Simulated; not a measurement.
**TiO2: symmetry broken, then relaxed**

This session takes TiO2 and sets out to disturb the structure and relax it again.

Program: an electronic-structure code. Level of theory: DFT PBE+U+D3(BJ), scalar-relativistic, plane waves, PAW. These are calculated values, not measurements.

1 further run of the same task is left out (set aside as unsound or not needed).

## 1. The system as given

It takes space group R-3m (No. 166, trigonal). Conventional cell: a = 3.008 Å, b = 3.008 Å, c = 14.659 Å, α = 90.00°, β = 90.00°, γ = 120.00°. Ti (site symmetry -3m) is surrounded by 6 O at 1.98 Å. O (site symmetry 3m) is surrounded by 3 Ti at 1.98 Å.

Structure file:

```
CELL_PARAMETERS angstrom
1.50404 -2.60507 0.00000
1.50404 0.86836 4.88630
-4.51211 -2.60507 0.00000
ATOMIC_POSITIONS crystal
Ti 0.50000 0.00000 0.50000
Ti 0.00000 0.00000 0.00000
O 0.50000 0.80496 0.10165
O 0.00000 0.80496 0.60165
O 0.50000 0.19504 0.89835
O 0.00000 0.19504 0.39835
```

It goes back to an entry of the Materials Project, which need not be the stable form.

It is built from the cell relaxed beforehand with the same method (12.76 Å³/atom).

## 2. The reference: the undisturbed cell on the scan's mesh

Input file input.yaml:

```yaml
crystal:
  lattice:
    - [1.5040368431, -2.6050682287, 0.0]
    - [1.5040368431, 0.8683560762, 4.8863028513]
    - [-4.5121105293, -2.6050682287, 0.0]
  atoms:
    - { symbol: Ti, position: [0.5, 0.0, 0.5] }
    - { symbol: Ti, position: [0.0, 0.0, 0.0] }
    - { symbol: O, position: [0.5, 0.8049605156, 0.1016535052] }
    - { symbol: O, position: [0.0, 0.8049605156, 0.6016535052] }
    - { symbol: O, position: [0.5, 0.1950394844, 0.8983464948] }
    - { symbol: O, position: [0.0, 0.1950394844, 0.3983464948] }
basis:
  ecutwfc: 420
kpoints:
  mp_grid: { grid: [8, 6, 6] }
hamiltonian:
  xc: pbe
  dispersion: d3bj
  hubbard: { sites: [{ species: Ti, l: d, u_eff: 4.0 }] }
scf:
  occupations: { method: gaussian, width: 0.05 }
output:
  forces: true
  stress: true
  eigenvalues: true
```

Command:

```bash
$ dft run input.yaml --threads 2 --pin off --max-ram 5120MiB --backend cpu --events-out ev --progress --plain --runs-dir out
```

Output, shortened:

```text
Warning: RAYON_NUM_THREADS=2 ignored (pool sized by the plan → 2); use --threads N
Ti: projections on atomic orbitals take those of the free atom [Ne] 3s2 3p6 3d2 4s2, of charge +0.00 (hamiltonian.pseudopotentials.projection_atoms); the dataset's partial waves leave at most 4.1e-7 of an orbital's norm unspanned inside its sphere
O: projections on atomic orbitals take those of the free atom [He] 2s2 2p4, of charge +0.00 (hamiltonian.pseudopotentials.projection_atoms); the dataset's partial waves leave at most 1.9e-8 of an orbital's norm unspanned inside its sphere
[...]
Pseudopotentials: kind: paw
Pseudopotential: Ti, paw, valence charge 12, recommended cutoff 420 eV (normal), Ti.paw
Pseudopotential: O, paw, valence charge 6, recommended cutoff 420 eV (normal), O.paw
Functional definition: PBE
[...]
Crystal: 6 atoms, lattice volume = 76.580 Å³
Basis set: ecut = 420 eV, 1463 PW (Γ), exchange–correlation on 48×72×72 points (8 copies of the dense FFT grid, shifted against one another)
Bands: 30, of which v1, the nominal top of the filled ones, is band 24 counted from 1 (23 counted from 0)
Symmetry: 8 space group operations
Space group: R-3m (ITA 166), of the structure as read, at distance tolerance 4.2e-5 Å
k-points: 100 of 288
[...]
SCF iter   1: F=—  HF=-7271.933868 eV  |F-HF|=—  |Δ(HF+E_count)|=         —  Δρ=7.27e-2  dr2=4.80e0  ethr=3.10e-3  ⟨swp⟩=5.9  Hψ=12621  notcnv=0
[...]
SCF iter   9: F=-7271.090413 eV  HF=-7271.090413 eV  |F-HF|=1.33e-8  |Δ(HF+E_count)|=   5.32e-7  Δρ=6.23e-6  dr2=3.21e-8  ethr=2.08e-10  ⟨swp⟩=11.1  Hψ=14396  notcnv=0
[...]
SCF converged after 9 iterations
Free energy (F): -7271.090413 eV
[...]
E sigma→0 (E₀):  -7271.090413 eV
Fermi energy:    7.466187 eV
[...]
--- Forces (eV/Å), atoms counted from 1 ---
  atom   1  Ti     0.00000000    -0.00000000    -0.00000000
  atom   2  Ti     0.00000000     0.00000000    -0.00000000
  atom   3  O     -0.00000813    -0.00000469    -0.00299207
  atom   4  O     -0.00000813    -0.00000469    -0.00299207
  atom   5  O      0.00000813     0.00000469     0.00299207
  atom   6  O      0.00000813     0.00000469     0.00299207
[...]
--- Stress (GPa, compression-positive) ---
        0.021793      -0.000309       0.000036
       -0.000309       0.022150       0.000021
        0.000036       0.000021       0.003852
  P = ⅓ Tr σ = 0.0159 GPa (0.159 kbar)
--- Band table (eV; the first three rows and the last of 100) ---
[...]
Occupation matrices written to <dir>
```

Run time: 9 s. Hardware: 2 threads of Arm Neoverse V1, shared host; peak memory 0.62 GiB.

The cell is repeated 2 times, 6 atoms in all. The reference gives a free energy of -7271.0904 eV, pressure 0.02 GPa, largest force 0.003 eV/Å and gap on the mesh 2.91 eV.

## 3. Changed: symmetry.detect false, mp_grid.shift [0.5, 0.5, 0.5]

input.yaml: that of step 2 with these lines changed.

```diff
@@ -12,2 +12,3 @@
     - { symbol: O, position: [0.0, 0.1950394844, 0.3983464948] }
+  symmetry: { detect: false }
 basis:
@@ -15,3 +16,3 @@
 kpoints:
-  mp_grid: { grid: [8, 6, 6] }
+  mp_grid: { grid: [8, 6, 6], shift: [0.5, 0.5, 0.5] }
 hamiltonian:
@@ -24,3 +25,3 @@
   forces: true
+  eigenvalues: true
   stress: true
-  eigenvalues: true
```

Command:

```bash
$ dft run input.yaml --threads 2 --pin off --max-ram 5120MiB --backend cpu --events-out ev --progress --plain --runs-dir out
```

Output, shortened:

```text
Warning: RAYON_NUM_THREADS=2 ignored (pool sized by the plan → 2); use --threads N
Ti: projections on atomic orbitals take those of the free atom [Ne] 3s2 3p6 3d2 4s2, of charge +0.00 (hamiltonian.pseudopotentials.projection_atoms); the dataset's partial waves leave at most 4.1e-7 of an orbital's norm unspanned inside its sphere
O: projections on atomic orbitals take those of the free atom [He] 2s2 2p4, of charge +0.00 (hamiltonian.pseudopotentials.projection_atoms); the dataset's partial waves leave at most 1.9e-8 of an orbital's norm unspanned inside its sphere
[...]
Pseudopotentials: kind: paw
Pseudopotential: Ti, paw, valence charge 12, recommended cutoff 420 eV (normal), Ti.paw
Pseudopotential: O, paw, valence charge 6, recommended cutoff 420 eV (normal), O.paw
Functional definition: PBE
[...]
Crystal: 6 atoms, lattice volume = 76.580 Å³
[...]
SCF iter  10: F=-7271.090577 eV  HF=-7271.090577 eV  |F-HF|=9.80e-9  |Δ(HF+E_count)|=   6.41e-9  Δρ=7.00e-6  dr2=3.50e-8  ethr=2.08e-10  ⟨swp⟩=5.1  Hψ=15483  notcnv=0
[...]
SCF converged after 10 iterations
Free energy (F): -7271.090577 eV
[...]
E sigma→0 (E₀):  -7271.090577 eV
Fermi energy:    7.472695 eV
[...]
--- Forces (eV/Å), atoms counted from 1 ---
  atom   1  Ti    -0.00002477    -0.00001431     0.00006328
  atom   2  Ti     0.00002481     0.00001432     0.00008475
  atom   3  O      0.00002850     0.00001645    -0.00310919
  atom   4  O      0.00001117     0.00000645    -0.00305917
  atom   5  O     -0.00002467    -0.00001424     0.00309734
  atom   6  O     -0.00001497    -0.00000864     0.00306556
[...]
--- Stress (GPa, compression-positive) ---
        0.022592       0.000311      -0.000028
        0.000311       0.022233      -0.000016
       -0.000028      -0.000016       0.004651
  P = ⅓ Tr σ = 0.0165 GPa (0.165 kbar)
--- Band table (eV; the first three rows and the last of 144) ---
[...]
Occupation matrices written to <dir>
```

Run time: 24 s. Hardware: 2 threads of Arm Neoverse V1, shared host; peak memory 0.68 GiB.

```csv
run,ending,energy change,pressure (GPa),gap (eV),force (eV/Å),cycles,time
step 2,converged,0,0.0,2.91,0.00,9,9 s
variant,converged,0.0 meV/atom,0.0,2.98,0.00,10,24 s
```

Changing the use of symmetry and k-point mesh moves the energy by 0.0 meV/atom, and the gap on the mesh goes from 2.91 to 2.98 eV. The energy is not variational in the mesh, so the sign tells nothing. A gap read on a mesh depends on which points the mesh holds, and a coarse mesh shifts the density too. Cost: 10 SCF cycles against 9, 24 s against 9 s.

## 4. The disturbance

All Ti atoms moved 0.8 Å in one direction. Displacements in the unstrained cell, with the mean shift removed:

```csv
atom,ux (Å),uy (Å),uz (Å)
Ti1,0.035,-0.324,0.422
Ti2,0.035,-0.324,0.422
O3,-0.018,0.162,-0.211
O4,-0.018,0.162,-0.211
O5,-0.018,0.162,-0.211
O6,-0.018,0.162,-0.211
```

## 5. The disturbed cell, one point

Input file input.yaml:

```yaml
crystal:
  lattice:
    - [1.5040368431, -2.6050682287, 0.0]
    - [1.5040368431, 0.8683560762, 4.8863028513]
    - [-4.5121105293, -2.6050682287, 0.0]
  atoms:
    - { symbol: Ti, position: [0.5991151645, 0.0864207212, 0.5540043698] }
    - { symbol: Ti, position: [0.0991151645, 0.0864207212, 0.0540043698] }
    - { symbol: O, position: [0.4504424178, 0.761750155, 0.0746513203] }
    - { symbol: O, position: [-0.0495575822, 0.761750155, 0.5746513203] }
    - { symbol: O, position: [0.4504424178, 0.1518291238, 0.8713443099] }
    - { symbol: O, position: [-0.0495575822, 0.1518291238, 0.3713443099] }
basis:
  ecutwfc: 420
kpoints:
  mp_grid: { grid: [8, 6, 6] }
hamiltonian:
  xc: pbe
  dispersion: d3bj
  hubbard: { sites: [{ species: Ti, l: d, u_eff: 4.0 }] }
scf:
  occupations: { method: gaussian, width: 0.05 }
output:
  forces: true
  stress: true
  eigenvalues: true
  write_density: true
  write_potential: true
  elf: true
  volumetric_format: npy
```

Command:

```bash
$ dft run input.yaml --threads 2 --pin off --max-ram 5120MiB --backend cpu --events-out ev --progress --plain --runs-dir out
```

Output, shortened:

```text
Warning: RAYON_NUM_THREADS=2 ignored (pool sized by the plan → 2); use --threads N
Ti: projections on atomic orbitals take those of the free atom [Ne] 3s2 3p6 3d2 4s2, of charge +0.00 (hamiltonian.pseudopotentials.projection_atoms); the dataset's partial waves leave at most 4.1e-7 of an orbital's norm unspanned inside its sphere
O: projections on atomic orbitals take those of the free atom [He] 2s2 2p4, of charge +0.00 (hamiltonian.pseudopotentials.projection_atoms); the dataset's partial waves leave at most 1.9e-8 of an orbital's norm unspanned inside its sphere
[...]
Pseudopotentials: kind: paw
Pseudopotential: Ti, paw, valence charge 12, recommended cutoff 420 eV (normal), Ti.paw
Pseudopotential: O, paw, valence charge 6, recommended cutoff 420 eV (normal), O.paw
Functional definition: PBE
[...]
Crystal: 6 atoms, lattice volume = 76.580 Å³
[...]
SCF iter  12: F=-7259.759956 eV  HF=-7259.759956 eV  |F-HF|=2.01e-9  |Δ(HF+E_count)|=   8.36e-9  Δρ=2.43e-6  dr2=4.36e-9  ethr=2.08e-10  ⟨swp⟩=14.6  Hψ=30177  notcnv=0
[...]
SCF converged after 12 iterations
Free energy (F): -7259.759956 eV
[...]
E sigma→0 (E₀):  -7259.759956 eV
Fermi energy:    8.052886 eV
[...]
--- Forces (eV/Å), atoms counted from 1 ---
  atom   1  Ti    -4.28176628     6.63180315   -12.25351188
  atom   2  Ti    -4.28176628     6.63180315   -12.25351188
  atom   3  O      0.00910064     0.81128883     4.05985753
  atom   4  O      0.00910064     0.81128883     4.05985753
  atom   5  O      4.27266550    -7.44310860     8.19366082
  atom   6  O      4.27266550    -7.44310860     8.19366082
[...]
--- Stress (GPa, compression-positive) ---
      148.593585      -7.922730       5.612297
       -7.922730      12.943218     -15.213574
        5.612297     -15.213573     -25.806421
  P = ⅓ Tr σ = 45.2435 GPa (452.435 kbar)
--- Band table (eV; the first three rows and the last of 148) ---
[...]
Occupation matrices written to <dir>
```

Run time: 29 s. Hardware: 2 threads of Arm Neoverse V1, shared host; peak memory 0.68 GiB.

Density in a lattice plane of the grid's cell (edges 3.01 and 5.19 Å, at 0.054 of the third edge), which holds Ti and O.

Ten even steps from ' ' (0.01 e/Å³) to '@' (9.77 e/Å³):
```
........                    
            ..              
        ..::::::..          
      ..::==++++--..        
      ..::++****==::        
        ::--++++--..        
          ..::::..          
                            
                            
                            
                            
                            
                            
                            
                            
::----::..                ..
**%%##++::..            ..--
%%@@@@##--..            ..==
##@@@@**--..            ..==
==**++==..                ::
```
Columns run along the first of these edges and rows up along the second, over one cell in 14 and 20 even steps from the bottom left corner. Atoms in the plane (fractional): Ti at (0.10, 0.09), O at (0.45, 0.76).

ELF in the same plane.

Values, 12 rows by 6 columns:
```
0.18 0.27 0.46 0.66 0.50 0.08
0.07 0.58 0.79 0.72 0.78 0.26
0.08 0.72 0.73 0.54 0.83 0.32
0.04 0.63 0.83 0.82 0.79 0.23
0.02 0.35 0.68 0.73 0.53 0.09
0.01 0.03 0.07 0.08 0.04 0.01
0.01 0.03 0.06 0.06 0.03 0.01
0.04 0.07 0.39 0.52 0.27 0.04
0.42 0.25 0.32 0.69 0.39 0.08
0.67 0.53 0.28 0.53 0.27 0.25
0.33 0.21 0.39 0.17 0.11 0.39
0.68 0.62 0.28 0.17 0.13 0.26
```
Columns run along the first of these edges and rows up along the second, over one cell in 6 and 12 even steps from the bottom left corner. Atoms in the plane (fractional): Ti at (0.10, 0.09), O at (0.45, 0.76).

Both are smooth fields of the valence electrons: close to the nuclei they are not physical.

Outside the cores ELF peaks at 0.86 beside O, off the lines to its neighbours, 0.6 Å from O; 0.85 in the shell around O, 0.6 Å from O.

## 6. Variant: dispersion d4

input.yaml: that of step 5 with these lines changed.

```diff
@@ -18,3 +18,3 @@
   xc: pbe
-  dispersion: d3bj
+  dispersion: d4
   hubbard: { sites: [{ species: Ti, l: d, u_eff: 4.0 }] }
@@ -24,7 +24,3 @@
   forces: true
+  eigenvalues: true
   stress: true
-  eigenvalues: true
-  write_density: true
-  write_potential: true
-  elf: true
-  volumetric_format: npy
```

Command:

```bash
$ dft run input.yaml --threads 2 --pin off --max-ram 5120MiB --backend cpu --events-out ev --progress --plain --runs-dir out
```

Output, shortened:

```text
Warning: RAYON_NUM_THREADS=2 ignored (pool sized by the plan → 2); use --threads N
Ti: projections on atomic orbitals take those of the free atom [Ne] 3s2 3p6 3d2 4s2, of charge +0.00 (hamiltonian.pseudopotentials.projection_atoms); the dataset's partial waves leave at most 4.1e-7 of an orbital's norm unspanned inside its sphere
O: projections on atomic orbitals take those of the free atom [He] 2s2 2p4, of charge +0.00 (hamiltonian.pseudopotentials.projection_atoms); the dataset's partial waves leave at most 1.9e-8 of an orbital's norm unspanned inside its sphere
[...]
Pseudopotentials: kind: paw
Pseudopotential: Ti, paw, valence charge 12, recommended cutoff 420 eV (normal), Ti.paw
Pseudopotential: O, paw, valence charge 6, recommended cutoff 420 eV (normal), O.paw
Functional definition: PBE
[...]
Crystal: 6 atoms, lattice volume = 76.580 Å³
[...]
SCF iter  12: F=-7259.629795 eV  HF=-7259.629795 eV  |F-HF|=2.01e-9  |Δ(HF+E_count)|=   8.35e-9  Δρ=2.43e-6  dr2=4.35e-9  ethr=2.08e-10  ⟨swp⟩=10.6  Hψ=18527  notcnv=0
[...]
SCF converged after 12 iterations
Free energy (F): -7259.629795 eV
[...]
E sigma→0 (E₀):  -7259.629795 eV
Fermi energy:    8.052886 eV
[...]
--- Forces (eV/Å), atoms counted from 1 ---
  atom   1  Ti    -4.26340133     6.58706466   -12.23910038
  atom   2  Ti    -4.26340133     6.58706466   -12.23910038
  atom   3  O      0.00760273     0.80683799     4.12336144
  atom   4  O      0.00760273     0.80683799     4.12336144
  atom   5  O      4.25579880    -7.39392030     8.11574621
  atom   6  O      4.25579880    -7.39392030     8.11574621
[...]
--- Stress (GPa, compression-positive) ---
      147.272640      -7.905228       5.598558
       -7.905228      12.969229     -15.116477
        5.598557     -15.116476     -25.765867
  P = ⅓ Tr σ = 44.8253 GPa (448.253 kbar)
--- Band table (eV; the first three rows and the last of 148) ---
[...]
Occupation matrices written to <dir>
```

Wall time 24 s (2 threads of Arm Neoverse V1, shared host); peak memory 0.69 GiB.

```csv
run,ending,energy change,pressure (GPa),gap (eV),force (eV/Å),cycles,time
step 5,converged,0,45.2,1.11,14.58,12,29 s
variant,converged,+21.7 meV/atom (offset of the dispersion model),44.8,1.11,14.54,12,24 s
```

Changing the dispersion term moves the energy by +21.7 meV/atom, and the pressure goes from 45.2 to 44.8 GPa and the largest force goes from 14.58 to 14.54 eV/Å.

(Part 1 of 2 ends here.)
